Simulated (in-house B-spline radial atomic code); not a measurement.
# Lr⁶⁰⁺: excited configurations

Aim: the energies of several excited configurations of Lr⁶⁰⁺ above a reference configuration, each from its own self-consistent run.

Program: in-house B-spline radial atomic code version 1. Level of theory: Dirac-Hartree-Fock, average of configuration, Fermi nucleus, basis-set limit. These are calculated values, not measurements, unless marked.

### Step 1. The atom as given

```
element       : lawrencium (Z = 103)
charge        : +60
electrons     : 43
configuration : [Kr] 4d7
Hamiltonian   : Dirac-Coulomb
nucleus       : Fermi, rms radius 5.947 fm
```

The outer shells:

[Kr] 4d7
```
[Kr] core
4d [↑↓][↑↓][↑ ][↑ ][↑ ]
```

The boxes draw the filling by Hund's rule, which heavy ions in jj coupling don't follow; these runs average over all states of the configuration.

The run's settings:

```ini
Z = 103
electrons = 43.0
configuration = [Kr] 4d7
hamiltonian = dirac
method = hf
spin_polarised = False
nucleus = fermi
rms_radius = 5.946506266393366
mass_number = 266
atomic_mass = 266.119874
speed_of_light = 137.035999084
```

This reference run was done before. Its total energy is -34872.456071 hartree, and its levels are (the highest eight at most):

```
orbital  occupation  energy (eV)  <r> (bohr)
  3p3/2           4     -9201.75      0.1339
  3d3/2           4     -8538.91      0.1148
  3d5/2           6     -8225.69      0.1205
  4s1/2           2     -5162.82      0.2493
  4p1/2           2     -4954.82      0.2443
  4p3/2           4     -4406.53      0.2741
  4d3/2         2.8     -4103.15      0.2616
  4d5/2         4.2     -4000.04      0.2696
```

### Step 2. [Ar] 3d9 4s2 4p6 4d7 7p1

Changes to the settings of step 1:

```diff
@@ -2,3 +2,3 @@
 electrons = 43.0
-configuration = [Kr] 4d7
+configuration = [Ar] 3d9 4s2 4p6 4d7 7p1
 hamiltonian = dirac
```

Main fields of the result record, rounded:

```text
{
  "status": "converged",
  "iterations": 8,
  "energy [hartree]": {"total": -34611.7507864, "kinetic": 46436.3715968, "nuclear": -86961.7129047, "coulomb": 6332.72481789, "exact_exchange": -419.134296335},
  "breit [hartree]": {"gaunt": 61.46471, "retardation": -6.239929, "frequency_dependence": -1.743712},
  "qed [hartree]": {"self_energy": 56.55573, "uehling": -17.08457, "wichmann_kroll": 1.018782},
  "recoil [hartree]": 0.0400961,
  "total_with_corrections [hartree]": -34517.7396787,
  "orbitals [hartree, bohr; first row names the columns]": [
    ["name", "occ", "eps", "<r>"],
    ["1s1/2", 2.0, -5798.1451, 0.011431],
    ["2s1/2", 2.0, -1246.1767, 0.046993],
    ["2p1/2", 2.0, -1210.3727, 0.03736],
    ["2p3/2", 4.0, -958.86489, 0.049133],
    ["3s1/2", 2.0, -420.99147, 0.1218],
    ["3p1/2", 2.0, -404.91361, 0.1135],
    ["3p3/2", 4.0, -342.94835, 0.13334],
    ["3d3/2", 3.6, -319.30813, 0.11407],
    ["3d5/2", 5.4, -307.67429, 0.11968],
    ["4s1/2", 2.0, -192.66932, 0.24772],
    ["4p1/2", 2.0, -185.09838, 0.24256],
    ["4p3/2", 4.0, -164.60676, 0.27208],
    ["4d3/2", 2.8, -153.60723, 0.25935],
    ["4d5/2", 4.2, -149.73336, 0.26727],
    ["7p1/2", 0.33333, -47.608619, 0.94731],
    ["7p3/2", 0.66667, -44.917973, 1.0049]
  ],
  "sum_r [bohr^k]": {"-1": 844.6771, "1": 7.352274, "2": 2.56753},
  "energy_minus_base [hartree]": 260.705284,
  "energy_minus_base_with_corrections [hartree]": 260.310919
}
```

It took 1 s on 1 thread, shared host.

energy_minus_base is the energy less that of the reference run.

### Step 3. Configuration [Kr] 4d6 8s1

Changes to the settings of step 2:

```diff
@@ -2,3 +2,3 @@
 electrons = 43.0
-configuration = [Ar] 3d9 4s2 4p6 4d7 7p1
+configuration = [Kr] 4d6 8s1
 hamiltonian = dirac
```

Result record:

```text
{
  "status": "converged",
  "iterations": 8,
  "energy [hartree]": {"total": -34760.0343395, "kinetic": 46583.4294939, "nuclear": -87340.7003914, "coulomb": 6424.44160113, "exact_exchange": -427.20504314},
  "breit [hartree]": {"gaunt": 61.80266, "retardation": -6.272987, "frequency_dependence": -1.741685},
  "qed [hartree]": {"self_energy": 56.55227, "uehling": -17.08426, "wichmann_kroll": 1.018713},
  "recoil [hartree]": 0.04011628,
  "total_with_corrections [hartree]": -34665.7195029,
  "orbitals [hartree, bohr; first row names the columns]": [
    ["name", "occ", "eps", "<r>"],
    ["1s1/2", 2.0, -5794.4236, 0.011431],
    ["2s1/2", 2.0, -1242.5486, 0.047005],
    ["2p1/2", 2.0, -1206.6926, 0.037371],
    ["2p3/2", 4.0, -955.28651, 0.049158],
    ["3s1/2", 2.0, -418.82193, 0.12206],
    ["3p1/2", 2.0, -402.65257, 0.11378],
    ["3p3/2", 4.0, -341.03756, 0.13373],
    ["3d3/2", 4.0, -316.76303, 0.11466],
    ["3d5/2", 6.0, -305.22324, 0.12033],
    ["4s1/2", 2.0, -191.95365, 0.24859],
    ["4p1/2", 2.0, -184.2906, 0.24355],
    ["4p3/2", 4.0, -163.99364, 0.27319],
    ["4d3/2", 2.4, -153.01637, 0.26048],
    ["4d5/2", 3.6, -149.19165, 0.2684],
    ["8s1/2", 1.0, -36.039009, 1.2709]
  ],
  "sum_r [bohr^k]": {"-1": 848.3566, "1": 7.514722, "2": 3.228421},
  "energy_minus_base [hartree]": 112.421731,
  "energy_minus_base_with_corrections [hartree]": 112.331095
}
```

Run time: 0.97 s. Hardware: 1 thread, shared host.

Radial density 4πr²n(r) and radial functions P(r) = rR(r):

```
r (bohr)      4πr²n    4d5/2    8s1/2
 0.00133      59.53   0.0001   0.1485
 0.00204      91.01   0.0005   0.1776
 0.00312      128.1   0.0017   0.1983
 0.00478      160.8   0.0054   0.1960
 0.00733      172.2   0.0172   0.1481
  0.0112      157.3   0.0518   0.0337
  0.0172      149.8   0.1474  -0.1420
  0.0264      186.2   0.3765  -0.2830
  0.0405      199.0   0.8120  -0.1936
  0.0621      162.2   1.3279   0.1953
  0.0951      191.5   1.2627   0.3684
   0.146      119.0  -0.1986  -0.2542
   0.224      80.35  -2.0229  -0.2949
   0.343      40.49  -1.7374   0.6074
   0.525      2.096  -0.4007  -0.6694
   0.805     0.5494  -0.0158   0.7398
    1.23     0.7443  -0.0001  -0.8626
    1.89     0.2247   0.0000  -0.4740
    2.90  1.742e-05   0.0000  -0.0042
    4.45  5.268e-09   0.0000  -0.0001
```

On the record's full grid the radial density has clear maxima near r = 0.0073, 0.033, 0.095, 0.81, 1.5 bohr.

### Step 4. [Ar] 3d9 4s2 4p6 4d7 7f1

Changes to the settings of step 3:

```diff
@@ -2,3 +2,3 @@
 electrons = 43.0
-configuration = [Kr] 4d6 8s1
+configuration = [Ar] 3d9 4s2 4p6 4d7 7f1
 hamiltonian = dirac
```

Result record:

```text
{
  "status": "converged",
  "iterations": 8,
  "energy [hartree]": {"total": -34606.6453939, "kinetic": 46426.9175261, "nuclear": -86946.0815511, "coulomb": 6331.60513682, "exact_exchange": -419.086505665},
  "breit [hartree]": {"gaunt": 61.42883, "retardation": -6.234922, "frequency_dependence": -1.741542},
  "qed [hartree]": {"self_energy": 56.54875, "uehling": -17.08363, "wichmann_kroll": 1.018709},
  "recoil [hartree]": 0.04009652,
  "total_with_corrections [hartree]": -34512.6690993,
  "orbitals [hartree, bohr; first row names the columns]": [
    ["name", "occ", "eps", "<r>"],
    ["1s1/2", 2.0, -5798.2708, 0.011431],
    ["2s1/2", 2.0, -1246.2292, 0.046992],
    ["2p1/2", 2.0, -1210.4379, 0.037359],
    ["2p3/2", 4.0, -958.912, 0.049131],
    ["3s1/2", 2.0, -420.99975, 0.12179],
    ["3p1/2", 2.0, -404.92261, 0.11349],
    ["3p3/2", 4.0, -342.95589, 0.13334],
    ["3d3/2", 3.6, -319.3205, 0.11407],
    ["3d5/2", 5.4, -307.68525, 0.11968],
    ["4s1/2", 2.0, -192.68181, 0.24774],
    ["4p1/2", 2.0, -185.1096, 0.24258],
    ["4p3/2", 4.0, -164.62129, 0.2721],
    ["4d3/2", 2.8, -153.6245, 0.25936],
    ["4d5/2", 4.2, -149.75104, 0.26729],
    ["7f5/2", 0.42857, -40.815949, 1.0224],
    ["7f7/2", 0.57143, -40.629888, 1.0277]
  ],
  "sum_r [bohr^k]": {"-1": 844.5253, "1": 7.392249, "2": 2.670014},
  "energy_minus_base [hartree]": 265.810677,
  "energy_minus_base_with_corrections [hartree]": 265.381498
}
```

Run time: 1.2 s. Hardware: 1 thread, shared host.

### Step 5. [Ar] 3d9 4s2 4p6 4d7 6p1

Changes to the settings of step 4:

```diff
@@ -2,3 +2,3 @@
 electrons = 43.0
-configuration = [Ar] 3d9 4s2 4p6 4d7 7f1
+configuration = [Ar] 3d9 4s2 4p6 4d7 6p1
 hamiltonian = dirac
```

Result record:

```text
{
  "status": "converged",
  "iterations": 8,
  "energy [hartree]": {"total": -34630.5047856, "kinetic": 46458.0078387, "nuclear": -87021.7803683, "coulomb": 6352.60071195, "exact_exchange": -419.332967976},
  "breit [hartree]": {"gaunt": 61.49482, "retardation": -6.244824, "frequency_dependence": -1.74499},
  "qed [hartree]": {"self_energy": 56.55954, "uehling": -17.08502, "wichmann_kroll": 1.01882},
  "recoil [hartree]": 0.04010817,
  "total_with_corrections [hartree]": -34536.4663327,
  "orbitals [hartree, bohr; first row names the columns]": [
    ["name", "occ", "eps", "<r>"],
    ["1s1/2", 2.0, -5797.5768, 0.011431],
    ["2s1/2", 2.0, -1245.6529, 0.046994],
    ["2p1/2", 2.0, -1209.8415, 0.037361],
    ["2p3/2", 4.0, -958.34472, 0.049134],
    ["3s1/2", 2.0, -420.51502, 0.1218],
    ["3p1/2", 2.0, -404.43454, 0.1135],
    ["3p3/2", 4.0, -342.47851, 0.13335],
    ["3d3/2", 3.6, -318.82723, 0.11408],
    ["3d5/2", 5.4, -307.19619, 0.11969],
    ["4s1/2", 2.0, -192.24848, 0.24777],
    ["4p1/2", 2.0, -184.67694, 0.2426],
    ["4p3/2", 4.0, -164.19646, 0.27214],
    ["4d3/2", 2.8, -153.18806, 0.25943],
    ["4d5/2", 4.2, -149.31719, 0.26736],
    ["6p1/2", 0.33333, -67.585181, 0.66409],
    ["6p3/2", 0.66667, -63.062237, 0.71279]
  ],
  "sum_r [bohr^k]": {"-1": 845.2603, "1": 7.06434, "2": 2.025277},
  "energy_minus_base [hartree]": 241.951285,
  "energy_minus_base_with_corrections [hartree]": 241.584265
}
```

Run time: 0.99 s. Hardware: 1 thread, shared host.

### Step 6. Configuration [Ar] 3d9 4s2 4p6 4d7 6d1

Changes to the settings of step 5:

```diff
@@ -2,3 +2,3 @@
 electrons = 43.0
-configuration = [Ar] 3d9 4s2 4p6 4d7 6p1
+configuration = [Ar] 3d9 4s2 4p6 4d7 6d1
 hamiltonian = dirac
```

Result record:

```text
{
  "status": "converged",
  "iterations": 8,
  "energy [hartree]": {"total": -34625.608831, "kinetic": 46446.964416, "nuclear": -87004.2951766, "coulomb": 6350.96820441, "exact_exchange": -419.246274803},
  "breit [hartree]": {"gaunt": 61.45909, "retardation": -6.240308, "frequency_dependence": -1.741683},
  "qed [hartree]": {"self_energy": 56.5489, "uehling": -17.08326, "wichmann_kroll": 1.018688},
  "recoil [hartree]": 0.04010172,
  "total_with_corrections [hartree]": -34531.6073133,
  "orbitals [hartree, bohr; first row names the columns]": [
    ["name", "occ", "eps", "<r>"],
    ["1s1/2", 2.0, -5797.7013, 0.011431],
    ["2s1/2", 2.0, -1245.6921, 0.046993],
    ["2p1/2", 2.0, -1209.8904, 0.03736],
    ["2p3/2", 4.0, -958.37941, 0.049133],
    ["3s1/2", 2.0, -420.54252, 0.1218],
    ["3p1/2", 2.0, -404.45842, 0.11351],
    ["3p3/2", 4.0, -342.5051, 0.13336],
    ["3d3/2", 3.6, -318.85683, 0.11408],
    ["3d5/2", 5.4, -307.22627, 0.11969],
    ["4s1/2", 2.0, -192.27825, 0.24778],
    ["4p1/2", 2.0, -184.70489, 0.24262],
    ["4p3/2", 4.0, -164.22477, 0.27217],
    ["4d3/2", 2.8, -153.22729, 0.25942],
    ["4d5/2", 4.2, -149.35646, 0.26735],
    ["6d3/2", 0.4, -60.217454, 0.71416],
    ["6d5/2", 0.6, -59.311734, 0.72581]
  ],
  "sum_r [bohr^k]": {"-1": 845.0905, "1": 7.089024, "2": 2.067358},
  "energy_minus_base [hartree]": 246.84724,
  "energy_minus_base_with_corrections [hartree]": 246.443284
}
```

Wall time 1 s (1 thread, shared host).

### Step 7. The excitation energies

| net move | configuration | energy above the reference (eV) | with Breit, QED, recoil (eV) | largest <r> (bohr) |
| --- | --- | --- | --- | --- |
| 4d → 8s | [Kr] 4d6 8s1 | 3059.15 | 3056.68 | 1.27 |
| 3d → 6p | [Ar] 3d9 4s2 4p6 4d7 6p1 | 6583.83 | 6573.84 | 0.713 |
| 3d → 6d | [Ar] 3d9 4s2 4p6 4d7 6d1 | 6717.06 | 6706.06 | 0.726 |
| 3d → 7p | [Ar] 3d9 4s2 4p6 4d7 7p1 | 7094.15 | 7083.42 | 1.00 |
| 3d → 7f | [Ar] 3d9 4s2 4p6 4d7 7f1 | 7233.08 | 7221.40 | 1.03 |

Quantum defects of the promoted electron, δ = n − ζ/√(−2ε) with ζ = 61 and ε its orbital energy in hartree:

| promotion | δ |
| --- | --- |
| 4d → 8s | 0.815 |
| 3d → 6p | 0.632 |
| 3d → 6d | 0.416 |
| 3d → 7p | 0.627 |
| 3d → 7f | 0.240 |

What this shows: The lowest of them is 4d → 8s at 3059.15 eV and the highest 3d → 7f at 7233.08 eV. Koopmans' estimate of the ionisation threshold is 4000.04 eV; 4 configurations exceed it by over 2 % and could autoionise. Of those tabulated, the defect is largest for 8s (0.81) and least for 7f (0.24); at this charge much of the defect is relativistic. Two partly filled shells share a symmetry and can mix in the average, which may lower the energy, for: 3d → 6p; 3d → 6d; 3d → 7p; 3d → 7f. These are averages over configurations, without correlation, not spectroscopic levels.
